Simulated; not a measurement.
# BaTiO3: stress in a strained cell

BaTiO3 is deformed so: zz strain of -2 %. What stress and forces result, by LAPW, PAW and all-electron datasets made for the crystal?

Program: an electronic-structure code. Level of theory: DFT PBE, scalar-relativistic. These are calculated values, not measurements.

## Step 1: The starting structure

It takes space group R3m (No. 160, trigonal). The conventional cell has a = 5.655 Å, b = 5.655 Å, c = 6.953 Å, α = 90.00°, β = 90.00°, γ = 120.00°. Around Ba (site symmetry 3m) lie 12 O at 2.79 to 2.88 Å. Around Ti (site symmetry 3m) lie 6 O at 1.88 to 2.14 Å. O (site symmetry m) has 2 Ti at 1.88 to 2.14 Å as nearest neighbours.

As a file:

```cif
data_structure
_symmetry_space_group_name_H-M 'R3m:H'
_symmetry_Int_Tables_number 160
_cell_length_a 5.6553
_cell_length_b 5.6553
_cell_length_c 6.9532
_cell_angle_alpha 90.000
_cell_angle_beta 90.000
_cell_angle_gamma 120.000
_cell_volume 192.59
loop_
_atom_site_label
_atom_site_type_symbol
_atom_site_symmetry_multiplicity
_atom_site_Wyckoff_symbol
_atom_site_fract_x
_atom_site_fract_y
_atom_site_fract_z
_atom_site_occupancy
Ba1 Ba 3 a 0.00000 0.00000 0.00000 1
Ti1 Ti 3 a 0.33333 0.66667 0.18067 1
O1 O 9 b 0.17003 0.34007 0.32157 1
```

The file gives the conventional cell by its symmetry; the runs use the cell typed in the input.

Atoms are numbered in the order of the input: Ba1, Ti2, O3, O4, O5.

## Step 2: The deformed structure

Space group R3m before, R3m after.

## Step 3: LAPW, all electrons

File input.yaml:

```yaml
crystal:
  lattice:
    - [2.8276681575, 1.6325549719, 2.2713769758]
    - [-2.8276681575, 1.6325549719, 2.2713769758]
    - [0.0, -3.2651099438, 2.2713769758]
  atoms:
    - { symbol: Ba, position: [0.0, 0.0, 0.0] }
    - { symbol: Ti, position: [0.514, 0.514, 0.514] }
    - { symbol: O, position: [0.4916, 0.4916, 0.9815] }
    - { symbol: O, position: [0.4916, 0.9815, 0.4916] }
    - { symbol: O, position: [0.9815, 0.4916, 0.4916] }
kpoints:
  mp_grid: { grid: [9, 9, 9] }
  band_path:
    path:
      - [0.0, 0.0, 0.0]
      - [0.5, 0.0, 0.0]
      - [0.5, -0.5, 0.5]
      - [0.4892868697, -0.5107131303, 0.4892868697]
      - [0.4892868697, 0.4892868697, 0.4892868697]
      - [0.0, 0.0, 0.0]
      - [0.5, -0.5, 0.0]
    npoints: 5
scf:
  occupations: { method: fermi_dirac, width: 0.05 }
hamiltonian:
  xc: pbe
  pseudopotentials: { kind: all_electron, lapw: { basis_error: 0.001 } }
output:
  forces: true
  stress: true
  eigenvalues: true
```

Launch:

```bash
dft run input.yaml --threads 2 --pin off --max-ram 6144MiB --backend cpu --events-out ev --progress --plain --runs-dir out
```

The program printed, cut to the lines that bear on the results:

```text
LAPW: plane waves up to 10.806 Å⁻¹, error target 1.0e-3 eV per atom; small_component_spin mean_spin; O in spheres of 0.870 Å, 8 of its electrons in bands, Dirac shells []; Ti in spheres of 0.996 Å, 20 of its electrons in bands, Dirac shells []; Ba in spheres of 1.095 Å, 28 of its [...]
Pseudopotentials: kind: all_electron
Pseudopotential: Ba, LAPW, valence charge 28, Koelling and Harmon's equation, gaussian nucleus
Pseudopotential: Ti, LAPW, valence charge 20, Koelling and Harmon's equation, gaussian nucleus
Pseudopotential: O, LAPW, valence charge 8, Koelling and Harmon's equation, gaussian nucleus
Functional definition: PBE
[...]
Crystal: 5 atoms, lattice volume = 62.912 Å³
Basis set: ecut = 444.887759604619 eV, 1357 PW (Γ), exchange–correlation at level 2
Bands: 44, of which v1, the nominal top of the filled ones, is band 36 counted from 1 (35 counted from 0)
Symmetry: 6 space group operations
Space group: R3m (ITA 160), of the structure as read, at distance tolerance 4.0e-5 Å
k-points: 85 of 729 (time reversal used)
[...]
SCF iter   1: F=—  HF=-250764.941251 eV  |F-HF|=—  |Δ(HF+E_count)|=         —  Δρ=1.42e-1  dr2=1.47e1  ethr=2.05e-2  ⟨swp⟩=2.0  Hψ=24301  notcnv=0
[...]
the basis was enlarged: its passes take 853.7 KiB over the memory plan, 2 of 2 planned eigensolver slots
[...]
SCF iter  11: F=-250758.766296 eV  HF=-250758.766296 eV  |F-HF|=5.24e-9  |Δ(HF+E_count)|=   1.15e-8  Δρ=3.40e-6  dr2=6.73e-9  ethr=1.43e-10  ⟨swp⟩=2.0  Hψ=11390  notcnv=0
[...]
NSCF: frozen V_eff on 31 k-points
SCF converged after 11 iterations
Free energy (F): -250758.766296 eV
[...]
E sigma→0 (E₀):  -250758.766296 eV
Fermi energy:    13.765806 eV
[...]
--- Forces (eV/Å), atoms counted from 1 ---
  atom   1  Ba     0.00000000     0.00000000     0.09411950
  atom   2  Ti     0.00000000    -0.00000000    -0.30955780
  atom   3  O     -0.00000000    -0.26720976     0.07181057
  atom   4  O     -0.23141044     0.13360488     0.07181057
  atom   5  O      0.23141044     0.13360488     0.07181057
[...]
--- Stress (GPa, compression-positive) ---
        7.205972       0.000000       0.000000
        0.000000       7.205972      -0.000000
        0.000000       0.000000      11.560124
  P = ⅓ Tr σ = 8.6574 GPa (86.574 kbar)
--- Band table (eV; the first three rows and the last of 85) ---
[...]
```

It took 2.5 min on 2 threads of Arm Neoverse V2, shared host; peak memory 0.89 GiB.

This run gives: pressure 8.66 GPa; gap 2.44 eV, indirect from T to Γ; largest force 0.310 eV/Å.

## Step 4: PAW with frozen cores

File input.yaml:

```yaml
crystal:
  lattice:
    - [2.8276681575, 1.6325549719, 2.2713769758]
    - [-2.8276681575, 1.6325549719, 2.2713769758]
    - [0.0, -3.2651099438, 2.2713769758]
  atoms:
    - { symbol: Ba, position: [0.0, 0.0, 0.0] }
    - { symbol: Ti, position: [0.514, 0.514, 0.514] }
    - { symbol: O, position: [0.4916, 0.4916, 0.9815] }
    - { symbol: O, position: [0.4916, 0.9815, 0.4916] }
    - { symbol: O, position: [0.9815, 0.4916, 0.4916] }
kpoints:
  mp_grid: { grid: [9, 9, 9] }
scf:
  occupations: { method: fermi_dirac, width: 0.05 }
hamiltonian:
  xc: pbe
  pseudopotentials: { kind: paw }
output:
  forces: true
  stress: true
  eigenvalues: true
  efg: { contact_densities: true }
```

Launch:

```bash
dft run input.yaml --threads 2 --pin off --max-ram 6144MiB --backend cpu --events-out ev --progress --plain --runs-dir out
```

The program printed, cut to the lines that bear on the results:

```text
Ba: output.efg is read without spin–orbit coupling, which moves field gradients at and beside such atoms by some per cent and up to a factor of two; PAW files take it under magnetization.noncollinear and magnetization.spin_orbit
[...]
Pseudopotentials: kind: paw
Pseudopotential: Ba, paw, valence charge 10, recommended cutoff 420 eV (normal)
Pseudopotential: Ti, paw, valence charge 12, recommended cutoff 420 eV (normal)
Pseudopotential: O, paw, valence charge 6, recommended cutoff 420 eV (normal)
[... 1 set-up line as earlier in the session ...]
[...]
Crystal: 5 atoms, lattice volume = 62.912 Å³
Basis set: ecut = 420 eV, 1231 PW (Γ), exchange–correlation on 54×54×54 points (8 copies of the dense FFT grid, shifted against one another)
Bands: 25, of which v1, the nominal top of the filled ones, is band 20 counted from 1 (19 counted from 0)
[... 1 set-up line as earlier in the session ...]
[...]
--- Stress (GPa, compression-positive) ---
        7.223321       0.000000       0.000000
        0.000000       7.223321      -0.000000
        0.000000      -0.000000      11.574807
  P = ⅓ Tr σ = 8.6738 GPa (86.738 kbar)
--- PAW observables at the nuclei: V_zz in 10²¹ V/m², potentials from the cell's mean, atoms counted from 1 ---
  atom   1  Ba V_zz =    -1.214061   η = 0.0000   by run symmetry: allowed
            electrostatic potential = -9628.336801 V   contact ρ = 2065458.174376 e/Å³
  atom   2  Ti V_zz =    +1.622980   η = 0.0000   by run symmetry: allowed
            electrostatic potential = -2530.926206 V   contact ρ = 56791.993329 e/Å³
  atom   3  O  V_zz =    +1.987320   η = 0.0511   by run symmetry: allowed
            electrostatic potential = -628.439634 V   contact ρ = 2157.441116 e/Å³
[...]
            electrostatic potential = -628.439634 V   contact ρ = 2157.441116 e/Å³
[...]
            electrostatic potential = -628.439634 V   contact ρ = 2157.441116 e/Å³
--- Band table (eV; the first three rows and the last of 85) ---
[... band rows left out ...]
[...]
```

Run time: 9.2 s. Hardware: 2 threads of Arm Neoverse V2, shared host; peak memory 0.51 GiB.

Read from it: pressure 8.67 GPa; gap on the k mesh 2.48 eV (an odd mesh misses the zone boundary); largest force 0.313 eV/Å; Vzz Ba1 -1.21 (η = 0.00), Ti2 1.62 (η = 0.00), O3 1.99 (η = 0.05) (10²¹ V/m²).

## Step 5: All-electron PAW on datasets made for the crystal

Edit input.yaml of step 4 so:

```diff
@@ -17,3 +17,3 @@
   xc: pbe
-  pseudopotentials: { kind: paw }
+  pseudopotentials: { kind: all_electron, datasets: crystal }
 output:
```

Launch:

```bash
dft run input.yaml --threads 2 --pin off --max-ram 6144MiB --backend cpu --events-out ev --progress --plain --runs-dir out
```

The program printed, cut to the lines that bear on the results:

```text
[...]
Ba: output.efg is read without spin–orbit coupling, which moves field gradients at and beside such atoms by some per cent and up to a factor of two; PAW files take it under magnetization.noncollinear and magnetization.spin_orbit
[...]
[... 1 set-up line as earlier in the session ...]
Pseudopotential: Ba, paw, valence charge 10, recommended cutoff 600 eV (normal), Koelling and Harmon's equation, gaussian nucleus
Pseudopotential: Ti, paw, valence charge 12, recommended cutoff 600 eV (normal), Koelling and Harmon's equation, gaussian nucleus
Pseudopotential: O, paw, valence charge 6, recommended cutoff 600 eV (normal), Koelling and Harmon's equation, gaussian nucleus
[... 1 set-up line as earlier in the session ...]
[...]
Crystal: 5 atoms, lattice volume = 62.912 Å³
Basis set: ecut = 600 eV, 2103 PW (Γ), exchange–correlation on 64×64×64 points (8 copies of the dense FFT grid, shifted against one another)
[...]
--- Stress (GPa, compression-positive) ---
        7.206982       0.000000       0.000000
        0.000000       7.206982      -0.000000
        0.000000       0.000000      11.560584
  P = ⅓ Tr σ = 8.6582 GPa (86.582 kbar)
--- PAW observables at the nuclei: V_zz in 10²¹ V/m², potentials from the cell's mean, atoms counted from 1 ---
  atom   1  Ba V_zz =    -1.211998   η = 0.0000   by run symmetry: allowed
            electrostatic potential = -9628.211980 V   contact ρ = 2065097.662555 e/Å³
  atom   2  Ti V_zz =    +1.600987   η = 0.0000   by run symmetry: allowed
            electrostatic potential = -2530.682535 V   contact ρ = 56839.381115 e/Å³
  atom   3  O  V_zz =    +1.911787   η = 0.0538   by run symmetry: allowed
            electrostatic potential = -628.466868 V   contact ρ = 2157.970105 e/Å³
[...]
            electrostatic potential = -628.466868 V   contact ρ = 2157.970102 e/Å³
[...]
            electrostatic potential = -628.466868 V   contact ρ = 2157.970102 e/Å³
--- Band table (eV; the first three rows and the last of 85) ---
[... band rows left out ...]
[...]
```

Run time: 61 s. Hardware: 2 threads of Arm Neoverse V2, shared host; peak memory 1.7 GiB.

Result: pressure 8.66 GPa; gap on the k mesh 2.48 eV (an odd mesh misses the zone boundary); largest force 0.310 eV/Å; Vzz Ba1 -1.21 (η = 0.00), Ti2 1.60 (η = 0.00), O3 1.91 (η = 0.05) (10²¹ V/m²).

## Step 6: Side by side

Stress (GPa, compression positive):

| method | xx | yy | zz | yz | xz | xy |
| --- | --- | --- | --- | --- | --- | --- |
| LAPW | 7.21 | 7.21 | 11.56 | 0.00 | 0.00 | 0.00 |
| PAW | 7.22 | 7.22 | 11.57 | 0.00 | 0.00 | 0.00 |
| crystal datasets | 7.21 | 7.21 | 11.56 | 0.00 | 0.00 | 0.00 |

Forces (eV/Å):

```
atom  LAPW x  LAPW y  LAPW z   PAW x   PAW y   PAW z  crystal datasets x  crystal datasets y  crystal datasets z
 Ba1   0.000   0.000   0.094   0.000   0.000   0.094               0.000               0.000               0.094
 Ti2   0.000   0.000  -0.310   0.000   0.000  -0.313               0.000               0.000              -0.310
  O3   0.000  -0.267   0.072   0.000  -0.269   0.073               0.000              -0.268               0.072
  O4  -0.231   0.134   0.072  -0.233   0.135   0.073              -0.232               0.134               0.072
  O5   0.231   0.134   0.072   0.233   0.135   0.073               0.232               0.134               0.072
```

| method | pressure (GPa) | gap on the k mesh (eV) | largest force (eV/Å) | Vzz Ba1 (10²¹ V/m²) | Vzz Ti2 (10²¹ V/m²) | Vzz O3 (10²¹ V/m²) | SCF cycles, all passes |
| --- | --- | --- | --- | --- | --- | --- | --- |
| LAPW | 8.66 | 2.48 | 0.310 | – | – | – | 11 |
| PAW | 8.67 | 2.48 | 0.313 | -1.21 | 1.62 | 1.99 | 6 |
| crystal datasets | 8.66 | 2.48 | 0.310 | -1.21 | 1.60 | 1.91 | 11 |

## Step 7: Outcome

| quantity | value |
| --- | --- |
| pressure | LAPW 8.66, PAW 8.67, crystal datasets 8.66 GPa |
| largest shear or deviatoric stress (LAPW) | 2.90 GPa |

**Reading.** The largest part of the stress beyond the pressure is 2.90 GPa in size, in the zz component; the atoms are carried along and not relaxed. No run of the undeformed cell stands beside it, so the pressure holds what the given cell had before the change. PAW: stress within 0.02 GPa of LAPW, forces within 4 meV/Å. Crystal datasets: stress within 0.01 GPa of LAPW, forces within 1 meV/Å. Spin-orbit coupling is left out, though the cell holds Ba; in elements this heavy it can shift bands and gaps by tenths of an eV.

These are semilocal Kohn-Sham gaps, which aren't the measured quantity. Such gaps usually fall short of the measured ones.
